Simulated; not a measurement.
# C₃H₄SSi: one molecule under many settings

Aim: run C₃H₄SSi under a spread of inputs, and see what each costs and gives.

The runs use an electronic-structure code, Gaussian basis; the settings change from run to run.

### 1 The relaxed structure

The geometry comes from an earlier relaxation with PBE0-D4 in a triple-zeta def2 set; it is a stationary point, not always the lowest conformer.

9 atoms, charge 0, spin multiplicity 1.

Atoms are counted from 1 here; the program's logs count them from 0.

Bond lengths: Si1–C2 1.824 Å, Si1–H6 1.483 Å, Si1–H7 1.483 Å, Si1–H8 1.482 Å, C2–C3 1.215 Å, C3–C4 1.405 Å, C4–S5 1.619 Å, C4–H9 1.092 Å. Angles: C2–Si1–H6 108.6°, C2–Si1–H7 108.5°, C2–Si1–H8 109.5°, H6–Si1–H7 110.2°, H6–Si1–H8 110.0°, H7–Si1–H8 110.0°, Si1–C2–C3 178.6°, C2–C3–C4 179.0°, C3–C4–S5 124.5°, C3–C4–H9 115.1°, S5–C4–H9 120.4°.

### 2 PBE0/def2-mTZVP

Options: charge +1, multiplicity 2, finite nuclei, the search for lower states set to full.

in.yaml reads:

```yaml
crystal:
  periodic: [false, false, false]
  atoms:
    - {symbol: Si, position_ang: [-0.838969, -0.895329, -1.598662]}
    - {symbol: C, position_ang: [-0.088616, -0.127191, -0.123673]}
    - {symbol: C, position_ang: [0.421317, 0.405603, 0.841419]}
    - {symbol: C, position_ang: [1.002372, 1.003197, 1.972187]}
    - {symbol: S, position_ang: [1.843694, 2.386234, 1.948755]}
    - {symbol: H, position_ang: [-1.770563, 0.078482, -2.216838]}
    - {symbol: H, position_ang: [0.243135, -1.242426, -2.551026]}
    - {symbol: H, position_ang: [-1.574989, -2.118496, -1.199058]}
    - {symbol: H, position_ang: [0.851119, 0.463723, 2.909797]}
basis:
  gaussian: {orbitals: def2-mTZVP, nuclear_model: gaussian}
total_charge: 1
magnetization: {spin_polarized: true, initial_magnetization: 1}
hamiltonian: {xc: {name: PBE0}}
scf: {lower_state_search: full}
output: {forces: true}
```

On the command line:

```
> dft run in.yaml --threads 2 --pin off --events-out ev --progress --plain --max-ram 4352MiB
```

Standard output, cut to the lines that bear on the results:

```text
Functional definition: PBE0
  name "PBE0"
  cite "Adamo & Barone, J. Chem. Phys. 110, 6158 (1999) doi:10.1063/1.478522"
  cite "Perdew, Burke & Ernzerhof, Phys. Rev. Lett. 77, 3865 (1996) doi:10.1103/PhysRevLett.77.3865"
  parent pbe
[...]
1047 factors; integrals over basis functions are off by at most 1.0e-3 eV
[...]
mean field -21867.69668882 eV, -803.6230308569 hartree, gradient 3.7e-5 eV, S^2 0.766417; 9 other end points of the search recorded, 0 dependent functions left out
[...]
reference -21867.69672551 eV, -803.6230322052 hartree; 26, 25 occupied and 87, 88 virtual orbitals, 1047 factors
Total energy: -21867.69672551 eV, -803.6230322052 hartree
Atom 0 at    -0.838969    -0.895329    -1.598662 Å, force    -0.721284    -0.797269    -1.121593 eV/Å
Atom 1 at    -0.088616    -0.127191    -0.123673 Å, force     0.080243     0.108543     0.039760 eV/Å
Atom 2 at     0.421317     0.405603     0.841419 Å, force     0.866822     0.967558     1.441284 eV/Å
Atom 3 at     1.002372     1.003197     1.972187 Å, force    -1.200076    -1.575104    -1.239914 eV/Å
Atom 4 at     1.843694     2.386234     1.948755 Å, force     0.460467     0.730216     0.072561 eV/Å
Atom 5 at    -1.770563     0.078482    -2.216838 Å, force     0.099118     0.166872     0.178795 eV/Å
Atom 6 at     0.243135    -1.242426    -2.551026 Å, force     0.159329     0.129189     0.170333 eV/Å
Atom 7 at    -1.574989    -2.118496    -1.199058 Å, force     0.096545     0.098567     0.176257 eV/Å
Atom 8 at     0.851119     0.463723     2.909797 Å, force     0.158835     0.171429     0.282517 eV/Å
Dipole moment:     0.331934     0.342675     0.634586 e Å
```

Wall time 16 s (2 threads of Arm Neoverse V2, shared host); peak memory 0.46 GiB.

Largest force 2.336 eV/Å, ⟨S²⟩ 0.766.

### 3 RPBE/cc-pVTZ

Options: unrestricted orbitals, coordinates scaled by 0.96, a grid of angular degree 23, D4 dispersion.

in.yaml reads:

```yaml
crystal:
  periodic: [false, false, false]
  atoms:
    - {symbol: Si, position_ang: [-0.805410, -0.859515, -1.534716]}
    - {symbol: C, position_ang: [-0.085072, -0.122103, -0.118727]}
    - {symbol: C, position_ang: [0.404465, 0.389379, 0.807762]}
    - {symbol: C, position_ang: [0.962278, 0.963069, 1.893299]}
    - {symbol: S, position_ang: [1.769946, 2.290785, 1.870805]}
    - {symbol: H, position_ang: [-1.699741, 0.075343, -2.128164]}
    - {symbol: H, position_ang: [0.233410, -1.192729, -2.448985]}
    - {symbol: H, position_ang: [-1.511989, -2.033756, -1.151096]}
    - {symbol: H, position_ang: [0.817074, 0.445175, 2.793405]}
basis:
  gaussian: {orbitals: cc-pVTZ, final_grid: {core_spheres: 8, valence_spheres: 7, degree: 23}}
magnetization: {spin_polarized: true, initial_magnetization: 0}
hamiltonian: {xc: {name: RPBE}, dispersion: d4}
output: {forces: true}
```

Launched as before.

Standard output, cut to the lines that bear on the results:

```text
Functional definition: RPBE
  name "RPBE"
  cite "Hammer, Hansen & Nørskov, Phys. Rev. B 59, 7413 (1999) doi:10.1103/PhysRevB.59.7413"
  cite "Perdew, Burke & Ernzerhof, Phys. Rev. Lett. 77, 3865 (1996) doi:10.1103/PhysRevLett.77.3865"
[...]
1275 factors; their error is unknown
[...]
mean field -21886.37065614 eV, -804.3092864983 hartree, gradient 1.7e-5 eV, S^2 0.000000; 2 other end points of the search recorded, 0 dependent functions left out
[...]
reference -21886.37069338 eV, -804.3092878669 hartree; 26, 26 occupied and 188, 188 virtual orbitals, 1275 factors
Total energy: -21887.13135327 eV, -804.3372416020 hartree
Atom 0 at    -0.805410    -0.859515    -1.534716 Å, force    -0.281349    -0.294760    -0.493267 eV/Å
Atom 1 at    -0.085072    -0.122103    -0.118727 Å, force    -2.020388    -2.121299    -3.792268 eV/Å
Atom 2 at     0.404465     0.389379     0.807762 Å, force     1.587251     1.632567     3.084769 eV/Å
Atom 3 at     0.962278     0.963069     1.893299 Å, force    -0.738578    -1.457896     0.804846 eV/Å
Atom 4 at     1.769946     2.290785     1.870805 Å, force     2.404289     3.929447     0.001738 eV/Å
Atom 5 at    -1.699741     0.075343    -2.128164 Å, force    -0.965731     0.963888    -0.680007 eV/Å
Atom 6 at     0.233410    -1.192729    -2.448985 Å, force     1.073740    -0.372336    -1.017561 eV/Å
Atom 7 at    -1.511989    -2.033756    -1.151096 Å, force    -0.771754    -1.266087     0.347012 eV/Å
Atom 8 at     0.817074     0.445175     2.793405 Å, force    -0.287481    -1.013526     1.744738 eV/Å
Dipole moment:    -0.204129    -0.316399    -0.057846 e Å
```

Wall time 4.4 s (2 threads of Arm Neoverse V2, shared host); peak memory 0.28 GiB.

Largest force 4.792 eV/Å, dipole 1.83 D, ⟨S²⟩ 0.000.

### 4 PBE/STO-3G

This run has D4 dispersion, the search for lower states set to light.

in.yaml reads:

```yaml
crystal:
  periodic: [false, false, false]
  atoms:
    - {symbol: Si, position_ang: [-0.838969, -0.895329, -1.598662]}
    - {symbol: C, position_ang: [-0.088616, -0.127191, -0.123673]}
    - {symbol: C, position_ang: [0.421317, 0.405603, 0.841419]}
    - {symbol: C, position_ang: [1.002372, 1.003197, 1.972187]}
    - {symbol: S, position_ang: [1.843694, 2.386234, 1.948755]}
    - {symbol: H, position_ang: [-1.770563, 0.078482, -2.216838]}
    - {symbol: H, position_ang: [0.243135, -1.242426, -2.551026]}
    - {symbol: H, position_ang: [-1.574989, -2.118496, -1.199058]}
    - {symbol: H, position_ang: [0.851119, 0.463723, 2.909797]}
basis:
  gaussian: {orbitals: STO-3G}
hamiltonian: {xc: {name: PBE}, dispersion: d4}
scf: {lower_state_search: light}
```

Same command.

Standard output:

```text
Functional definition: PBE
  name "PBE"
  cite "Perdew, Burke & Ernzerhof, Phys. Rev. Lett. 77, 3865 (1996) doi:10.1103/PhysRevLett.77.3865"
  parent pbe
  parameter kappa = 0.804
  parameter beta = 0.06672455060314922
  exchange = pbe_x(kappa = kappa, mu = beta*pi^2/3)
  correlation = pbe_c(beta = beta)
449 factors; integrals over basis functions are off by at most 3.3e-5 eV
mean field evaluation 1: about -21621.9328 eV, gradient 2.0e1 eV
mean field evaluation 2: about -21620.3576 eV, gradient 2.8e1 eV
mean field evaluation 4: about -21623.2021 eV, gradient 2.4e0 eV
mean field evaluation 8: about -21623.0979 eV, gradient 1.4e-1 eV
mean field evaluation 16: about -21612.3715 eV, gradient 2.5e1 eV
mean field -21623.09804205 eV, -794.6341963832 hartree, gradient 7.8e-6 eV, S^2 0.000000; 0 other end points of the search recorded, 0 dependent functions left out
reference -21623.09806428 eV, -794.6341972001 hartree; 26, 26 occupied and 11, 11 virtual orbitals, 449 factors
Total energy: -21623.30148929 eV, -794.6416729314 hartree
```

Wall time 0.5 s (2 threads of Arm Neoverse V2, shared host).

### 5 wB97/pcseg-2

This run has charge -1, multiplicity 2, a point charge of -1.00 e beside it, relativity set to scalar, the search for lower states set to full.

in.yaml, as its differences from that of step 4:

```diff
@@ -13,4 +13,7 @@
 basis:
-  gaussian: {orbitals: STO-3G}
-hamiltonian: {xc: {name: PBE}, dispersion: d4}
-scf: {lower_state_search: light}
+  gaussian: {orbitals: pcseg-2, point_charges: [{charge: -1.00, position_ang: [6.410, -0.199, 0.491]}]}
+total_charge: -1
+magnetization: {spin_polarized: true, initial_magnetization: 1}
+hamiltonian: {xc: {name: wB97}, pseudopotentials: {relativity: scalar}}
+scf: {lower_state_search: full}
+output: {forces: true}
```

Launched as before.

Standard output, cut to the lines that bear on the results:

```text
Functional definition: wB97
  name "wB97"
  cite "Chai & Head-Gordon, J. Chem. Phys. 128, 084106 (2008) doi:10.1063/1.2834918"
  cite "Becke, J. Chem. Phys. 107, 8554 (1997) doi:10.1063/1.475007"
[...]
  # The coefficients of nought are those of the uniform gas.
[...]
      + integral(e_c_pw_opposite_spin*poly(b97_u_opposite, 1, cos1, cos2, cos3, cos4))
1196 factors; their error is unknown
359 factors; integrals over basis functions are off by at most 4.2e-5 eV
[...]
mean field -21929.03621757 eV, -805.8772169612 hartree, gradient 8.2e-5 eV, S^2 0.768351; 6 other end points of the search recorded, 0 dependent functions left out
[...]
reference -21929.03620365 eV, -805.8772164495 hartree; 27, 26 occupied and 187, 188 virtual orbitals, 1196 factors
Total energy: -21929.03620365 eV, -805.8772164495 hartree
Relativity: scalar
Atom 0 at    -0.838969    -0.895329    -1.598662 Å, force     1.154751     0.987574     1.718221 eV/Å
Atom 1 at    -0.088616    -0.127191    -0.123673 Å, force    -1.281541    -1.150600    -1.968427 eV/Å
Atom 2 at     0.421317     0.405603     0.841419 Å, force     0.797146     0.683818     1.658781 eV/Å
Atom 3 at     1.002372     1.003197     1.972187 Å, force    -1.552387    -2.146481    -0.341642 eV/Å
Atom 4 at     1.843694     2.386234     1.948755 Å, force     1.162631     2.312341     0.078266 eV/Å
Atom 5 at    -1.770563     0.078482    -2.216838 Å, force    -0.213053    -0.173112    -0.369168 eV/Å
Atom 6 at     0.243135    -1.242426    -2.551026 Å, force    -0.247046    -0.167944    -0.358287 eV/Å
Atom 7 at    -1.574989    -2.118496    -1.199058 Å, force    -0.168504    -0.135887    -0.232564 eV/Å
Atom 8 at     0.851119     0.463723     2.909797 Å, force     0.002124    -0.079170    -0.123839 eV/Å
Dipole moment:    -0.371068    -0.767442    -0.586866 e Å
```

Wall time 60 s (2 threads of Arm Neoverse V2, shared host); peak memory 0.72 GiB.

Largest force 2.671 eV/Å, ⟨S²⟩ 0.768.

(Part 1 of 2 ends here.)
